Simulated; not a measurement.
# CH₄Ge (triplet): one geometry, many settings, part 2 of 2

Gaussian basis; the settings change from run to run. Earlier steps stand in the parts before.

**9. BCCD/cc-pVDZ**

in.yaml reads:

```yaml
crystal:
  periodic: [false, false, false]
  atoms:
    - {symbol: Ge, position_ang: [0.000000, 0.014339, 0.274342]}
    - {symbol: C, position_ang: [0.000000, -0.148650, -1.681807]}
    - {symbol: H, position_ang: [0.000002, 1.406130, 0.943111]}
    - {symbol: H, position_ang: [1.247538, -0.768698, 0.724686]}
    - {symbol: H, position_ang: [-1.247540, -0.768695, 0.724686]}
    - {symbol: H, position_ang: [0.000001, 0.869212, -2.123146]}
basis:
  gaussian: {orbitals: cc-pVDZ}
magnetization: {spin_polarized: false, initial_magnetization: 2}
hamiltonian: {xc: {name: PBE0}}
correlation: {method: bccd, electrons: outside_noble_gas}
accuracy: high
output: {forces: true}
```

On the command line:

```sh
$ dft run in.yaml --threads 1 --pin off --events-out ev --progress --plain --max-ram 2393MiB
```

Output:

```text
Functional definition: PBE0
  name "PBE0"
  cite "Adamo & Barone, J. Chem. Phys. 110, 6158 (1999) doi:10.1063/1.478522"
  cite "Perdew, Burke & Ernzerhof, Phys. Rev. Lett. 77, 3865 (1996) doi:10.1103/PhysRevLett.77.3865"
  parent pbe
  parameter a = 0.25
  parameter kappa = 0.804
  parameter beta = 0.06672455060314922
  exchange = (1 - a)*pbe_x(kappa = kappa, mu = beta*pi^2/3) + a*exact_x
  correlation = pbe_c(beta = beta)
1390 factors; integrals over basis functions are off by at most 4.6e-9 eV
mean field evaluation 1: about -57605.2352 eV, gradient 1.7e1 eV
mean field evaluation 2: about -57605.3229 eV, gradient 1.7e1 eV
mean field evaluation 4: about -57606.3895 eV, gradient 2.3e0 eV
mean field evaluation 8: about -57606.4239 eV, gradient 1.3e-1 eV
mean field evaluation 16: about -57606.4241 eV, gradient 8.1e-5 eV
mean field -57606.42408461 eV, -2116.9970380727 hartree, gradient 9.1e-8 eV, S^2 2.000000; 0 other end points of the search recorded, 0 dependent functions left out
mean field evaluation 32: about -57563.1891 eV, gradient 3.8e-1 eV
15 core orbitals not correlated: weight in the atoms' cores, before any rotation towards them, 0.999 or more for the frozen orbitals, at most 0.000 for the correlated occupied ones
reference -57562.61998389 eV, -2115.3872670628 hartree; 7, 5 occupied and 39, 41 virtual orbitals, 1390 factors
second order -5.36816195 eV of doubles, -0.28778718 eV of singles
cycle   1  -6.36542034 eV  change   -7.1e-1 eV  update   6.0e-2
cycle   2  -6.58284670 eV  change   -2.2e-1 eV  update   2.0e-2
cycle   3  -6.62098723 eV  change   -3.8e-2 eV  update   7.3e-3
cycle   4  -6.62141905 eV  change   -4.3e-4 eV  update   2.9e-3
cycle   5  -6.62088812 eV  change    5.3e-4 eV  update   1.1e-3
cycle   6  -6.62094246 eV  change   -5.4e-5 eV  update   4.6e-4
cycle   7  -6.62107000 eV  change   -1.3e-4 eV  update   1.9e-4
cycle   8  -6.62114189 eV  change   -7.2e-5 eV  update   9.1e-5
cycle   9  -6.62115237 eV  change   -1.0e-5 eV  update   4.5e-5
cycle  10  -6.62115694 eV  change   -4.6e-6 eV  update   2.2e-5
cycle  11  -6.62115453 eV  change    2.4e-6 eV  update   1.0e-5
cycle  12  -6.62115141 eV  change    3.1e-6 eV  update   3.8e-6
cycle  13  -6.62114871 eV  change    2.7e-6 eV  update   1.5e-6
cycle  14  -6.62114783 eV  change    8.8e-7 eV  update   5.8e-7
cycle  15  -6.62114785 eV  change   -1.7e-8 eV  update   2.1e-7
cycle  16  -6.62114785 eV  change   -6.0e-9 eV  update   1.1e-7
cycle  17  -6.62114787 eV  change   -1.8e-8 eV  update   5.1e-8
cycle  18  -6.62114787 eV  change    3.5e-9 eV  update   2.9e-8
cycle  19  -6.62114787 eV  change   5.5e-11 eV  update   2.0e-8
cycle  20  -6.62114788 eV  change   -1.3e-8 eV  update   6.1e-8
cycle  21  -6.62114789 eV  change   -5.2e-9 eV  update   1.8e-8
cycle  22  -6.62114789 eV  change  -2.6e-10 eV  update   5.8e-9
cycle  23  -6.62114789 eV  change   9.7e-10 eV  update   2.3e-9
cycle  24  -6.62114789 eV  change   2.6e-10 eV  update  8.5e-10
the calculation of the forces begins
Total energy: -57569.24113178 eV, -2115.6305897596 hartree
Atom 0 at     0.000000     0.014339     0.274342 Å, force    -0.000002    -1.661443     0.155091 eV/Å
Atom 1 at     0.000000    -0.148650    -1.681807 Å, force     0.000002     1.890678     0.966997 eV/Å
Atom 2 at     0.000002     1.406130     0.943111 Å, force     0.000000     0.170729    -0.469994 eV/Å
Atom 3 at     1.247538    -0.768698     0.724686 Å, force     0.110921     0.044426     0.306222 eV/Å
Atom 4 at    -1.247540    -0.768695     0.724686 Å, force    -0.110921     0.044426     0.306222 eV/Å
Atom 5 at     0.000001     0.869212    -2.123146 Å, force    -0.000001    -0.488815    -1.264538 eV/Å
Dipole moment:     0.000000     0.213126     0.038034 e Å
```

Run time: 32 s. Hardware: 1 thread of Arm Neoverse V2, shared host; peak memory 0.5 GiB.

From the report: correlation -6.6211 eV; largest double amplitude 0.02.

**10. MP2 on UHF/6-31G***

Edit in.yaml of step 9 so:

```diff
@@ -10,7 +10,5 @@
 basis:
-  gaussian: {orbitals: cc-pVDZ}
-magnetization: {spin_polarized: false, initial_magnetization: 2}
-hamiltonian: {xc: {name: PBE0}}
-correlation: {method: bccd, electrons: outside_noble_gas}
-accuracy: high
-output: {forces: true}
+  gaussian: {orbitals: "6-31G*"}
+magnetization: {spin_polarized: true, initial_magnetization: 2}
+hamiltonian: {pseudopotentials: {relativity: none}}
+correlation: {method: mp2, electrons: outside_noble_gas}
```

Launched as before.

Output:

```text
Functional definition: HF
  name "HF"
  cite "Fock, Z. Phys. 61, 126 (1930) doi:10.1007/BF01340294"
  parent pbe
  exchange = exact_x
  correlation = 0
580 factors; integrals over basis functions are off by at most 7.8e-4 eV
mean field evaluation 1: about -57554.4783 eV, gradient 1.1e1 eV
mean field evaluation 2: about -57554.4962 eV, gradient 1.1e1 eV
mean field evaluation 4: about -57555.8986 eV, gradient 2.4e0 eV
mean field evaluation 8: about -57555.9748 eV, gradient 2.5e-1 eV
mean field evaluation 16: about -57555.9774 eV, gradient 4.5e-6 eV
mean field -57555.97742792 eV, -2115.1431576335 hartree, gradient 4.5e-6 eV, S^2 2.016461; 0 other end points of the search recorded, 0 dependent functions left out
15 core orbitals not correlated: weight in the atoms' cores, before any rotation towards them, 0.999 or more for the frozen orbitals, at most 0.000 for the correlated occupied ones
reference -57555.97742792 eV, -2115.1431576335 hartree; 7, 5 occupied and 36, 38 virtual orbitals, 580 factors
second order -4.31636631 eV of doubles, -0.00000000 eV of singles
Total energy: -57560.29379423 eV, -2115.3017811696 hartree
```

Wall time 0.66 s (1 thread of Arm Neoverse V2, shared host).

From the report: ⟨S²⟩ of the determinant 2.016 (pure triplet: 2.00).

**11. The runs in one table**

Where basis and cores are those of an earlier UCCSDT(Q)/cc-pVDZ run (-57569.5808 eV), and the state is the same kind, the miss against it is given.

```tsv
level	correlated	functions	energy (eV)	from UCCSDT(Q) (meV)	time
MP2 on ROHF/def2-mTZVP (relativity set)	outside noble gas	67	-58036.1154		1.3 s
CCSD on ROHF/cc-pVDZ (relativity set)	outside noble gas	61	-58035.4977		5 s
CASSCF(2,5)/STO-3G		27	-56908.9551		0.42 s
BCCD on UHF/cc-pVDZ	outside noble gas	61	-57569.4011	179.7	6 s
CCSD(T) on UHF/cc-pVDZ	outside noble gas	61	-57569.5455	35.3	1.5 s
CCSD(T) on ROHF/cc-pVDZ	outside noble gas	61	-57569.5449	35.9	1.5 s
MP2 on ROHF/STO-3G	outside noble gas	27	-56910.6282		0.75 s
BCCD/cc-pVDZ (on PBE0 orbitals)	outside noble gas	61	-57569.2411	339.7	32 s
MP2 on UHF/6-31G*	outside noble gas	58	-57560.2938		0.66 s
```

**12. What came out**

This closing draws on all 2 parts.

| quantity | value |
| --- | --- |
| runs | 9 |
| quickest | CASSCF(2,5)/STO-3G, 0.42 s |
| slowest | BCCD/cc-pVDZ (on PBE0 orbitals), 32 s |

Total energies in different bases, with other cores or another treatment of relativity can't be set against each other. BCCD/cc-pVDZ (on PBE0 orbitals) took 75 times as long as CASSCF(2,5)/STO-3G; the jobs differ in more than the method. Among the correlated runs with a miss given, it spans +35 to +340 meV. Cores frozen from Kohn-Sham orbitals shift the total energy.
